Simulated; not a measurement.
**SiGeH6 (singlet): PBE0, B3LYP, wB97X-V over a scan of the distance Ge1–H5 along a hydrogen transfer, cc-pVDZ**

Aim: run SiGeH6 (singlet) with these functionals over a scan of the distance Ge1–H5 along a hydrogen transfer, and hold them against the top wave-function level at the same points.

Method: cc-pVDZ, all electrons in the functionals; program: unnamed code, Gaussian basis.

To be run: PBE0, B3LYP, wB97X-V, at 1.427 Å; 1.534 Å; 1.589 Å; 1.644 Å; 1.698 Å; 1.753 Å; 1.808 Å; 1.862 Å; 1.917 Å.

6 further runs of the same task are left out: 6 that didn't finish.

### Step 1. The geometry

The geometry derives from fragments relaxed apart (PBE0/def2-TZVP) and kept rigid, so it is no stationary point. A hydrogen atom is moved between rigid fragments. No spin-orbit coupling is included. The filled d shell of Ge may be among the frozen orbitals whatever the setting's name suggests; the logs give the count.

8 atoms, charge 0, spin multiplicity 1.

Atoms are counted from 1 here; the program's logs count them from 0.

Bond lengths: Ge1–H2 1.534 Å, Ge1–H3 1.534 Å, Ge1–H4 1.534 Å, Ge1–H5 1.534 Å, Si6–H7 1.526 Å, Si6–H8 1.526 Å. Angles: H2–Ge1–H3 109.5°, H2–Ge1–H4 109.5°, H2–Ge1–H5 109.5°, H3–Ge1–H4 109.5°, H3–Ge1–H5 109.5°, H4–Ge1–H5 109.5°, H7–Si6–H8 91.2°.

Coordinates:

```csv
atom,x (Å),y (Å),z (Å)
Ge1,-0.9580,0.0165,0.0000
H2,-1.4694,1.4631,0.0000
H3,-1.4694,-0.7068,1.2528
H4,-1.4694,-0.7068,-1.2528
H5,0.5764,0.0165,0.0000
Si6,2.3990,0.0165,0.0000
H7,3.0112,-0.8578,1.0900
H8,3.0112,-0.8578,-1.0900
```

No dispersion term is added; wB97X-V holds VV10 nonlocal correlation. B3LYP takes the VWN-RPA correlation.

The geometry shown and the zero of energy belong to the point 1.534 Å. The yardstick, UCCSD(T), and other wave-function levels (R restricted, U unrestricted, valence and pair active spaces) come from earlier runs.

### Step 2. PBE0, 1.427 Å

The input, in.yaml:

```yaml
crystal:
  periodic: [false, false, false]
  atoms:
    - {symbol: Ge, position_ang: [-0.956947, 0.016507, 0.000000]}
    - {symbol: H, position_ang: [-1.468397, 1.463106, 0.000001]}
    - {symbol: H, position_ang: [-1.468396, -0.706793, 1.252791]}
    - {symbol: H, position_ang: [-1.468397, -0.706793, -1.252792]}
    - {symbol: H, position_ang: [0.470053, 0.016507, 0.000000]}
    - {symbol: Si, position_ang: [2.400053, 0.016507, 0.000000]}
    - {symbol: H, position_ang: [3.012234, -0.857778, 1.090012]}
    - {symbol: H, position_ang: [3.012233, -0.857777, -1.090013]}
basis:
  gaussian: {orbitals: cc-pVDZ}
magnetization: {spin_polarized: true, initial_magnetization: 0}
hamiltonian: {xc: {name: PBE0}}
output: {orbitals: {seedname: orbitals}}
```

On the command line:

```
dft run in.yaml --threads 1 --pin off --events-out ev --progress --plain --max-ram 2393MiB
```

The log of the run (excerpt; [...] marks lines left out):

```text
Functional definition: PBE0
  name "PBE0"
  cite "Adamo & Barone, J. Chem. Phys. 110, 6158 (1999) doi:10.1063/1.478522"
  cite "Perdew, Burke & Ernzerhof, Phys. Rev. Lett. 77, 3865 (1996) doi:10.1103/PhysRevLett.77.3865"
  parent pbe
[...]
768 factors; integrals over basis functions are off by at most 1.3e-3 eV
[...]
mean field -64478.74386641 eV, -2369.5501318282 hartree, gradient 5.1e-6 eV, S^2 0.000000; 1 other end points of the search recorded, 0 dependent functions left out
reference -64478.74389628 eV, -2369.5501329261 hartree; 26, 26 occupied and 49, 49 virtual orbitals, 768 factors
Total energy: -64478.74389628 eV, -2369.5501329261 hartree
```

Wall time 6 s (1 thread of AMD EPYC 7R43, shared host).

From the report: ⟨S²⟩ of the determinant 0.000 (pure singlet: 0.00).

### Step 3. PBE0, 1.534 Å

The input, in.yaml:

```yaml
crystal:
  periodic: [false, false, false]
  atoms:
    - {symbol: Ge, position_ang: [-0.957960, 0.016507, 0.000000]}
    - {symbol: H, position_ang: [-1.469410, 1.463106, 0.000001]}
    - {symbol: H, position_ang: [-1.469410, -0.706793, 1.252791]}
    - {symbol: H, position_ang: [-1.469410, -0.706793, -1.252792]}
    - {symbol: H, position_ang: [0.576390, 0.016507, 0.000000]}
    - {symbol: Si, position_ang: [2.399040, 0.016507, 0.000000]}
    - {symbol: H, position_ang: [3.011220, -0.857778, 1.090012]}
    - {symbol: H, position_ang: [3.011220, -0.857777, -1.090013]}
basis:
  gaussian: {orbitals: cc-pVDZ}
magnetization: {spin_polarized: true, initial_magnetization: 0}
hamiltonian: {xc: {name: PBE0}}
output: {forces: true, orbitals: {seedname: orbitals}}
```

Launched as before.

The log of the run (excerpt; [...] marks lines left out):

```text
Functional definition: PBE0
  name "PBE0"
  cite "Adamo & Barone, J. Chem. Phys. 110, 6158 (1999) doi:10.1063/1.478522"
  cite "Perdew, Burke & Ernzerhof, Phys. Rev. Lett. 77, 3865 (1996) doi:10.1103/PhysRevLett.77.3865"
  parent pbe
[...]
767 factors; integrals over basis functions are off by at most 1.3e-3 eV
[...]
Atom 4 at     0.576390     0.016507     0.000000 Å, force     0.665193    -0.081680     0.000000 eV/Å
Atom 5 at     2.399040     0.016507     0.000000 Å, force     1.522237     1.226483    -0.000000 eV/Å
Atom 6 at     3.011220    -0.857778     1.090012 Å, force    -0.421324    -0.371180     0.254613 eV/Å
Atom 7 at     3.011220    -0.857777    -1.090013 Å, force    -0.421324    -0.371180    -0.254613 eV/Å
Dipole moment:    -0.383064    -0.045043     0.000000 e Å
```

Run time: 5.5 s. Hardware: 1 thread of AMD EPYC 7R43, shared host.

From the report: ⟨S²⟩ of the determinant 0.000 (pure singlet: 0.00).

### Step 4. PBE0, 1.589 Å

The input, in.yaml:

```yaml
crystal:
  periodic: [false, false, false]
  atoms:
    - {symbol: Ge, position_ang: [-0.958476, 0.016507, 0.000000]}
    - {symbol: H, position_ang: [-1.469926, 1.463106, 0.000001]}
    - {symbol: H, position_ang: [-1.469926, -0.706793, 1.252791]}
    - {symbol: H, position_ang: [-1.469926, -0.706793, -1.252792]}
    - {symbol: H, position_ang: [0.630524, 0.016507, 0.000000]}
    - {symbol: Si, position_ang: [2.398524, 0.016507, 0.000000]}
    - {symbol: H, position_ang: [3.010704, -0.857778, 1.090012]}
    - {symbol: H, position_ang: [3.010704, -0.857777, -1.090013]}
basis:
  gaussian: {orbitals: cc-pVDZ}
magnetization: {spin_polarized: true, initial_magnetization: 0}
hamiltonian: {xc: {name: PBE0}}
output: {forces: true, orbitals: {seedname: orbitals}}
```

The command is unchanged.

The log of the run (excerpt; [...] marks lines left out):

```text
Functional definition: PBE0
  name "PBE0"
  cite "Adamo & Barone, J. Chem. Phys. 110, 6158 (1999) doi:10.1063/1.478522"
  cite "Perdew, Burke & Ernzerhof, Phys. Rev. Lett. 77, 3865 (1996) doi:10.1103/PhysRevLett.77.3865"
  parent pbe
[...]
767 factors; integrals over basis functions are off by at most 1.3e-3 eV
[...]
Atom 4 at     0.630524     0.016507     0.000000 Å, force    -0.101878    -0.030243     0.000000 eV/Å
Atom 5 at     2.398524     0.016507     0.000000 Å, force     1.653088     1.174217    -0.000000 eV/Å
Atom 6 at     3.010704    -0.857778     1.090012 Å, force    -0.448103    -0.349231     0.258060 eV/Å
Atom 7 at     3.010704    -0.857777    -1.090013 Å, force    -0.448103    -0.349231    -0.258060 eV/Å
Dipole moment:    -0.409428    -0.038691     0.000000 e Å
```

Run time: 5.5 s. Hardware: 1 thread of AMD EPYC 7R43, shared host.

From the report: ⟨S²⟩ of the determinant 0.000 (pure singlet: 0.00).

From 1.534 Å: -0.3 kcal/mol.

Orbitals, density, ELF and potential are computed afterwards from the orbital file.

Frontier orbitals at PBE0/cc-pVDZ (alpha spin), with the share of their density that lies nearest to each atom:

```csv
orbital,energy (eV),lies on
HOMO-1,-8.82,"H7, H8 about 40 % each; Si6 18 %"
HOMO,-5.79,"Si6 54 %; H5, H7, H8 about 12 % each"
LUMO,-2.51,Si6 38 %; H5 19 %; Ge1 10 %
```

ELF in a plane through or near 4 of the atoms.

Ten even steps from '0' (0.00) to '9' (1.00):
```
0000000000000000000000000000
0000000000000000000000000000
0000000000000000000000000000
0000014320000000012210000000
0000589984000000357751000000
0004999997200001589873000000
0005999998310002589873000000
0004999998411343346662000000
0001589973236984122231000000
0000024311148993656221000000
0000124311148993546221000000
0001689973236984121231000000
0004999998411343346762000000
0005999998310002589873000000
0004999997200001589873000000
0000589974000000357651000000
0000024420000000013210000000
0000000000000000000000000000
0000000000000000000000000000
0000000000000000000000000000
```
The map spans 10.4 Å across and 7.7 Å up, centred on the molecule. Atoms in the plane (x, y in Å): Ge1 (1.4, 0.0), H5 (-0.1, 0.0), H7 (-2.6, 1.1), H8 (-2.6, -1.1).

On the surface of density 0.002 e/bohr³ the electrostatic potential runs from -0.91 V near Si6 to 1.55 V near H5.

### Step 5. PBE0, 1.644 Å

The input, in.yaml:

```yaml
crystal:
  periodic: [false, false, false]
  atoms:
    - {symbol: Ge, position_ang: [-0.958995, 0.016507, 0.000000]}
    - {symbol: H, position_ang: [-1.470445, 1.463106, 0.000001]}
    - {symbol: H, position_ang: [-1.470445, -0.706793, 1.252791]}
    - {symbol: H, position_ang: [-1.470445, -0.706793, -1.252792]}
    - {symbol: H, position_ang: [0.685005, 0.016507, 0.000000]}
    - {symbol: Si, position_ang: [2.398005, 0.016507, 0.000000]}
    - {symbol: H, position_ang: [3.010185, -0.857778, 1.090012]}
    - {symbol: H, position_ang: [3.010185, -0.857777, -1.090013]}
basis:
  gaussian: {orbitals: cc-pVDZ}
magnetization: {spin_polarized: true, initial_magnetization: 0}
hamiltonian: {xc: {name: PBE0}}
output: {forces: true, orbitals: {seedname: orbitals}}
```

Same command.

The log of the run (excerpt; [...] marks lines left out):

```text
Functional definition: PBE0
  name "PBE0"
  cite "Adamo & Barone, J. Chem. Phys. 110, 6158 (1999) doi:10.1063/1.478522"
  cite "Perdew, Burke & Ernzerhof, Phys. Rev. Lett. 77, 3865 (1996) doi:10.1103/PhysRevLett.77.3865"
  parent pbe
[...]
767 factors; integrals over basis functions are off by at most 1.3e-3 eV
[...]
Atom 4 at     0.685005     0.016507     0.000000 Å, force    -0.738244     0.035897     0.000000 eV/Å
Atom 5 at     2.398005     0.016507     0.000000 Å, force     1.829909     1.093616    -0.000000 eV/Å
Atom 6 at     3.010185    -0.857778     1.090012 Å, force    -0.470496    -0.319936     0.260744 eV/Å
Atom 7 at     3.010185    -0.857777    -1.090013 Å, force    -0.470496    -0.319936    -0.260744 eV/Å
Dipole moment:    -0.430693    -0.030419     0.000000 e Å
```

Wall time 6.5 s (1 thread of AMD EPYC 7R43, shared host).

From the report: ⟨S²⟩ of the determinant 0.000 (pure singlet: 0.00).

From 1.534 Å: +0.2 kcal/mol.

### Step 6. PBE0, 1.698 Å

The input, in.yaml:

```yaml
crystal:
  periodic: [false, false, false]
  atoms:
    - {symbol: Ge, position_ang: [-0.959505, 0.016507, 0.000000]}
    - {symbol: H, position_ang: [-1.470955, 1.463106, 0.000001]}
    - {symbol: H, position_ang: [-1.470955, -0.706793, 1.252791]}
    - {symbol: H, position_ang: [-1.470955, -0.706793, -1.252792]}
    - {symbol: H, position_ang: [0.738495, 0.016507, 0.000000]}
    - {symbol: Si, position_ang: [2.397495, 0.016507, 0.000000]}
    - {symbol: H, position_ang: [3.009675, -0.857778, 1.090012]}
    - {symbol: H, position_ang: [3.009675, -0.857777, -1.090013]}
basis:
  gaussian: {orbitals: cc-pVDZ}
magnetization: {spin_polarized: true, initial_magnetization: 0}
hamiltonian: {xc: {name: PBE0}}
output: {forces: true, orbitals: {seedname: orbitals}}
```

Same command.

The log of the run (excerpt; [...] marks lines left out):

```text
Functional definition: PBE0
  name "PBE0"
  cite "Adamo & Barone, J. Chem. Phys. 110, 6158 (1999) doi:10.1063/1.478522"
  cite "Perdew, Burke & Ernzerhof, Phys. Rev. Lett. 77, 3865 (1996) doi:10.1103/PhysRevLett.77.3865"
  parent pbe
[...]
767 factors; integrals over basis functions are off by at most 1.2e-3 eV
[...]
Atom 4 at     0.738495     0.016507     0.000000 Å, force    -1.289362     0.115170     0.000000 eV/Å
Atom 5 at     2.397495     0.016507     0.000000 Å, force     2.068850     0.986632    -0.000000 eV/Å
Atom 6 at     3.009675    -0.857778     1.090012 Å, force    -0.487468    -0.284483     0.262696 eV/Å
Atom 7 at     3.009675    -0.857777    -1.090013 Å, force    -0.487468    -0.284483    -0.262696 eV/Å
Dipole moment:    -0.445785    -0.020481     0.000000 e Å
```

Wall time 7 s (1 thread of AMD EPYC 7R43, shared host).

From the report: ⟨S²⟩ of the determinant 0.000 (pure singlet: 0.00).

From 1.534 Å: +1.5 kcal/mol.

### Step 7. PBE0, 1.753 Å

The input, in.yaml:

```yaml
crystal:
  periodic: [false, false, false]
  atoms:
    - {symbol: Ge, position_ang: [-0.960024, 0.016507, 0.000000]}
    - {symbol: H, position_ang: [-1.471474, 1.463106, 0.000001]}
    - {symbol: H, position_ang: [-1.471474, -0.706793, 1.252791]}
    - {symbol: H, position_ang: [-1.471474, -0.706793, -1.252792]}
    - {symbol: H, position_ang: [0.792976, 0.016507, 0.000000]}
    - {symbol: Si, position_ang: [2.396976, 0.016507, 0.000000]}
    - {symbol: H, position_ang: [3.009156, -0.857778, 1.090012]}
    - {symbol: H, position_ang: [3.009156, -0.857777, -1.090013]}
basis:
  gaussian: {orbitals: cc-pVDZ}
magnetization: {spin_polarized: true, initial_magnetization: 0}
hamiltonian: {xc: {name: PBE0}}
output: {forces: true, orbitals: {seedname: orbitals}}
```

Same command.

The log of the run (excerpt; [...] marks lines left out):

```text
Functional definition: PBE0
  name "PBE0"
  cite "Adamo & Barone, J. Chem. Phys. 110, 6158 (1999) doi:10.1063/1.478522"
  cite "Perdew, Burke & Ernzerhof, Phys. Rev. Lett. 77, 3865 (1996) doi:10.1103/PhysRevLett.77.3865"
  parent pbe
[...]
767 factors; integrals over basis functions are off by at most 1.2e-3 eV
[...]
Atom 4 at     0.792976     0.016507     0.000000 Å, force    -1.835191     0.210014     0.000000 eV/Å
Atom 5 at     2.396976     0.016507     0.000000 Å, force     2.406167     0.850231    -0.000000 eV/Å
Atom 6 at     3.009156    -0.857778     1.090012 Å, force    -0.499422    -0.242290     0.264161 eV/Å
Atom 7 at     3.009156    -0.857777    -1.090013 Å, force    -0.499422    -0.242290    -0.264161 eV/Å
Dipole moment:    -0.454996    -0.008644     0.000000 e Å
```

It took 8.5 s on 1 thread of AMD EPYC 7R43, shared host.

From the report: ⟨S²⟩ of the determinant 0.000 (pure singlet: 0.00).

From 1.534 Å: +3.5 kcal/mol.

### Step 8. PBE0, 1.808 Å

The input, in.yaml:

```yaml
crystal:
  periodic: [false, false, false]
  atoms:
    - {symbol: Ge, position_ang: [-0.960543, 0.016507, 0.000000]}
    - {symbol: H, position_ang: [-1.471993, 1.463106, 0.000001]}
    - {symbol: H, position_ang: [-1.471993, -0.706793, 1.252791]}
    - {symbol: H, position_ang: [-1.471993, -0.706793, -1.252792]}
    - {symbol: H, position_ang: [0.847457, 0.016507, 0.000000]}
    - {symbol: Si, position_ang: [2.396457, 0.016507, 0.000000]}
    - {symbol: H, position_ang: [3.008637, -0.857778, 1.090012]}
    - {symbol: H, position_ang: [3.008637, -0.857777, -1.090013]}
basis:
  gaussian: {orbitals: cc-pVDZ}
magnetization: {spin_polarized: true, initial_magnetization: 0}
hamiltonian: {xc: {name: PBE0}}
output: {orbitals: {seedname: orbitals}}
```

The command is unchanged.

The log of the run (excerpt; [...] marks lines left out):

```text
Functional definition: PBE0
  name "PBE0"
  cite "Adamo & Barone, J. Chem. Phys. 110, 6158 (1999) doi:10.1063/1.478522"
  cite "Perdew, Burke & Ernzerhof, Phys. Rev. Lett. 77, 3865 (1996) doi:10.1103/PhysRevLett.77.3865"
  parent pbe
[...]
767 factors; integrals over basis functions are off by at most 1.2e-3 eV
[...]
mean field -64478.65855724 eV, -2369.5469967739 hartree, gradient 1.1e-5 eV, S^2 0.120502; 3 other end points of the search recorded, 0 dependent functions left out
reference -64478.65858710 eV, -2369.5469978715 hartree; 26, 26 occupied and 49, 49 virtual orbitals, 767 factors
Total energy: -64478.65858710 eV, -2369.5469978715 hartree
```

Wall time 11 s (1 thread of AMD EPYC 7R43, shared host).

From the report: ⟨S²⟩ of the determinant 0.121 (pure singlet: 0.00).

From 1.534 Å: +6.1 kcal/mol.

### Step 9. PBE0, 1.862 Å

The input, in.yaml:

```yaml
crystal:
  periodic: [false, false, false]
  atoms:
    - {symbol: Ge, position_ang: [-0.961053, 0.016507, 0.000000]}
    - {symbol: H, position_ang: [-1.472503, 1.463106, 0.000001]}
    - {symbol: H, position_ang: [-1.472503, -0.706793, 1.252791]}
    - {symbol: H, position_ang: [-1.472503, -0.706793, -1.252792]}
    - {symbol: H, position_ang: [0.900947, 0.016507, 0.000000]}
    - {symbol: Si, position_ang: [2.395947, 0.016507, 0.000000]}
    - {symbol: H, position_ang: [3.008127, -0.857778, 1.090012]}
    - {symbol: H, position_ang: [3.008127, -0.857777, -1.090013]}
basis:
  gaussian: {orbitals: cc-pVDZ}
magnetization: {spin_polarized: true, initial_magnetization: 0}
hamiltonian: {xc: {name: PBE0}}
output: {orbitals: {seedname: orbitals}}
```

Launched as before.

The log of the run (excerpt; [...] marks lines left out):

```text
Functional definition: PBE0
  name "PBE0"
  cite "Adamo & Barone, J. Chem. Phys. 110, 6158 (1999) doi:10.1063/1.478522"
  cite "Perdew, Burke & Ernzerhof, Phys. Rev. Lett. 77, 3865 (1996) doi:10.1103/PhysRevLett.77.3865"
  parent pbe
[...]
766 factors; integrals over basis functions are off by at most 1.2e-3 eV
[...]
mean field -64478.52616559 eV, -2369.5421314705 hartree, gradient 2.2e-5 eV, S^2 0.259089; 3 other end points of the search recorded, 0 dependent functions left out
reference -64478.52619565 eV, -2369.5421325754 hartree; 26, 26 occupied and 49, 49 virtual orbitals, 766 factors
Total energy: -64478.52619565 eV, -2369.5421325754 hartree
```

Run time: 9.5 s. Hardware: 1 thread of AMD EPYC 7R43, shared host.

From the report: ⟨S²⟩ of the determinant 0.259 (pure singlet: 0.00).

From 1.534 Å: +9.1 kcal/mol.

### Step 10. PBE0, 1.917 Å

The input, in.yaml:

```yaml
crystal:
  periodic: [false, false, false]
  atoms:
    - {symbol: Ge, position_ang: [-0.961572, 0.016507, 0.000000]}
    - {symbol: H, position_ang: [-1.473022, 1.463106, 0.000001]}
    - {symbol: H, position_ang: [-1.473022, -0.706793, 1.252791]}
    - {symbol: H, position_ang: [-1.473022, -0.706793, -1.252792]}
    - {symbol: H, position_ang: [0.955428, 0.016507, 0.000000]}
    - {symbol: Si, position_ang: [2.395428, 0.016507, 0.000000]}
    - {symbol: H, position_ang: [3.007608, -0.857778, 1.090012]}
    - {symbol: H, position_ang: [3.007608, -0.857777, -1.090013]}
basis:
  gaussian: {orbitals: cc-pVDZ}
magnetization: {spin_polarized: true, initial_magnetization: 0}
hamiltonian: {xc: {name: PBE0}}
output: {forces: true, orbitals: {seedname: orbitals}}
```

Launched as before.

The log of the run:

```text
Functional definition: PBE0
  name "PBE0"
  cite "Adamo & Barone, J. Chem. Phys. 110, 6158 (1999) doi:10.1063/1.478522"
  cite "Perdew, Burke & Ernzerhof, Phys. Rev. Lett. 77, 3865 (1996) doi:10.1103/PhysRevLett.77.3865"
  parent pbe
  parameter a = 0.25
  parameter kappa = 0.804
  parameter beta = 0.06672455060314922
  exchange = (1 - a)*pbe_x(kappa = kappa, mu = beta*pi^2/3) + a*exact_x
  correlation = pbe_c(beta = beta)
766 factors; integrals over basis functions are off by at most 1.3e-3 eV
mean field evaluation 1: about -64477.7312 eV, gradient 8.0e0 eV
mean field evaluation 2: about -64477.1795 eV, gradient 1.0e1 eV
mean field evaluation 4: about -64478.2605 eV, gradient 3.2e-1 eV
mean field evaluation 8: about -64478.3112 eV, gradient 2.8e-2 eV
mean field evaluation 16: about -64478.3112 eV, gradient 1.7e-5 eV
mean field evaluation 32: about -64478.0112 eV, gradient 4.6e0 eV
mean field -64478.36307311 eV, -2369.5361379325 hartree, gradient 1.0e-5 eV, S^2 0.389564; 4 other end points of the search recorded, 0 dependent functions left out
the calculation of the forces begins
reference -64478.36310337 eV, -2369.5361390446 hartree; 26, 26 occupied and 49, 49 virtual orbitals, 766 factors
Total energy: -64478.36310337 eV, -2369.5361390446 hartree
Atom 0 at    -0.961572     0.016507     0.000000 Å, force    -0.159862    -0.594469    -0.000000 eV/Å
Atom 1 at    -1.473022     1.463106     0.000001 Å, force     0.248098     0.203946     0.000000 eV/Å
Atom 2 at    -1.473022    -0.706793     1.252791 Å, force     0.008146    -0.067928     0.154782 eV/Å
Atom 3 at    -1.473022    -0.706793    -1.252792 Å, force     0.008146    -0.067928    -0.154782 eV/Å
Atom 4 at     0.955428     0.016507     0.000000 Å, force    -3.290067     0.441805     0.000000 eV/Å
Atom 5 at     2.395428     0.016507     0.000000 Å, force     4.145128    -0.062501     0.000000 eV/Å
Atom 6 at     3.007608    -0.857778     1.090012 Å, force    -0.479794     0.073538     0.290537 eV/Å
Atom 7 at     3.007608    -0.857777    -1.090013 Å, force    -0.479794     0.073538    -0.290537 eV/Å
Dipole moment:    -0.327258     0.046137    -0.000000 e Å
```

Run time: 12 s. Hardware: 1 thread of AMD EPYC 7R43, shared host.

From the report: ⟨S²⟩ of the determinant 0.390 (pure singlet: 0.00).

From 1.534 Å: +12.9 kcal/mol.

### Step 11. B3LYP, 1.427 Å

The input, in.yaml:

```yaml
crystal:
  periodic: [false, false, false]
  atoms:
    - {symbol: Ge, position_ang: [-0.956947, 0.016507, 0.000000]}
    - {symbol: H, position_ang: [-1.468397, 1.463106, 0.000001]}
    - {symbol: H, position_ang: [-1.468396, -0.706793, 1.252791]}
    - {symbol: H, position_ang: [-1.468397, -0.706793, -1.252792]}
    - {symbol: H, position_ang: [0.470053, 0.016507, 0.000000]}
    - {symbol: Si, position_ang: [2.400053, 0.016507, 0.000000]}
    - {symbol: H, position_ang: [3.012234, -0.857778, 1.090012]}
    - {symbol: H, position_ang: [3.012233, -0.857777, -1.090013]}
basis:
  gaussian: {orbitals: cc-pVDZ}
magnetization: {spin_polarized: true, initial_magnetization: 0}
hamiltonian: {xc: {name: B3LYP}}
```

The command is unchanged.

The log of the run (excerpt; [...] marks lines left out):

```text
Functional definition: B3LYP
  name "B3LYP"
  cite "Stephens, Devlin, Chabalowski & Frisch, J. Phys. Chem. 98, 11623 (1994) doi:10.1021/j100096a001"
  cite "Becke, Phys. Rev. A 38, 3098 (1988) doi:10.1103/PhysRevA.38.3098"
  cite "Lee, Yang & Parr, Phys. Rev. B 37, 785 (1988) doi:10.1103/PhysRevB.37.785"
  cite "Vosko, Wilk & Nusair, Can. J. Phys. 58, 1200 (1980) doi:10.1139/p80-159"
[...]
768 factors; integrals over basis functions are off by at most 1.3e-3 eV
[...]
mean field -64491.51011535 eV, -2370.0192828236 hartree, gradient 1.9e-5 eV, S^2 0.000000; 1 other end points of the search recorded, 0 dependent functions left out
reference -64491.51039074 eV, -2370.0192929441 hartree; 26, 26 occupied and 49, 49 virtual orbitals, 768 factors
Total energy: -64491.51039074 eV, -2370.0192929441 hartree
```

Wall time 5 s (1 thread of AMD EPYC 7R43, shared host).

From the report: ⟨S²⟩ of the determinant 0.000 (pure singlet: 0.00).

(Continued in part 2 of 3.)
